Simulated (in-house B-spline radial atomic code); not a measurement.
**S⁷⁺: ionisation energy by several methods**

Wanted: one ionisation energy, S⁷⁺ to configuration [He] 2s2 2p4, up the ladder of functionals.

Method: Dirac-Coulomb, several functionals; spherical all-electron atom at the radial basis limit. Code: in-house B-spline radial atomic code version 1.

### Step 1. The system

```
element       : sulfur (Z = 16)
charge        : +7
electrons     : 9
configuration : [He] 2s2 2p5
nucleus       : Fermi, rms radius 3.261 fm
```

The outer shells:

[He] 2s2 2p5
```
[He] core
2s [↑↓]
2p [↑↓][↑↓][↑ ]
```

The boxes only draw the filling; these runs are spin-restricted and spherical.

### Step 2. relativistic LDA

The run's settings:

```ini
Z = 16
electrons = 9.0
configuration = [He] 2s2 2p5
hamiltonian = dirac
method = lda_x_rel,vwn
spin_polarised = False
nucleus = fermi
rms_radius = 3.2611
mass_number = 32
atomic_mass = 31.97207117354
speed_of_light = 137.035999084
```

### Step 3. LDA (PW92)

The settings differ from step 2 so:

```diff
@@ -4,3 +4,3 @@
 hamiltonian = dirac
-method = lda_x_rel,vwn
+method = lda,pw
 spin_polarised = False
```

### Step 4. BP86, a GGA

The settings differ from step 3 so:

```diff
@@ -4,3 +4,3 @@
 hamiltonian = dirac
-method = lda,pw
+method = b88,p86
 spin_polarised = False
```

### Step 5. RPBE, a GGA

The settings differ from step 4 so:

```diff
@@ -4,3 +4,3 @@
 hamiltonian = dirac
-method = b88,p86
+method = rpbe,pbe
 spin_polarised = False
```

### Step 6. PBEsol, a GGA

The settings differ from step 5 so:

```diff
@@ -4,3 +4,3 @@
 hamiltonian = dirac
-method = rpbe,pbe
+method = pbesol
 spin_polarised = False
```

### Step 7. exchange-only LDA

The settings differ from step 6 so:

```diff
@@ -4,3 +4,3 @@
 hamiltonian = dirac
-method = pbesol
+method = lda,
 spin_polarised = False
```

The tabulated ionisation energy is 328.794 ± 0.007 eV (measured; NIST Atomic Spectra Database). What does each method give, and which comes nearest?

**Answer**, as computed:

| method | rung | total energy (hartree) | ΔSCF (eV) | −ε highest (eV) | ΔSCF less tabulated (eV) |
| --- | --- | --- | --- | --- | --- |
| relativistic LDA | LDA | -377.0918 | 333.03 | 306.76 (2p3/2) | +4.24 |
| LDA (PW92) | LDA | -377.2836 | 333.12 | 306.84 (2p3/2) | +4.32 |
| exchange-only LDA | LDA | -376.4458 | 330.69 | 304.43 (2p3/2) | +1.90 |
| BP86 | GGA | -378.7163 | 333.48 | 307.17 (2p3/2) | +4.68 |
| RPBE | GGA | -378.6624 | 333.23 | 306.93 (2p3/2) | +4.43 |
| PBEsol | GGA | -377.9099 | 332.94 | 306.66 (2p3/2) | +4.15 |

What this shows: The tabulated ionisation energy is 328.794 ± 0.007 eV (measured; NIST Atomic Spectra Database). exchange-only LDA comes nearest (+1.90 eV) and BP86 is farthest (+4.68 eV, 1.4 %). Open shells are averaged (over orientations, and over spins where the run is restricted), while tables refer to the lowest levels. For the semilocal functionals minus the highest level recovers only 92 % of their own ΔSCF value, a mark of self-interaction.

**Sources of the measured values.**

NIST Atomic Spectra Database reports: ionisation energy of S⁷⁺ 328.794 eV.

Run times: 6 timed runs behind this needed 0.64 to 0.7 s of wall time each (median 0.68 s), on one thread (processor not recorded).
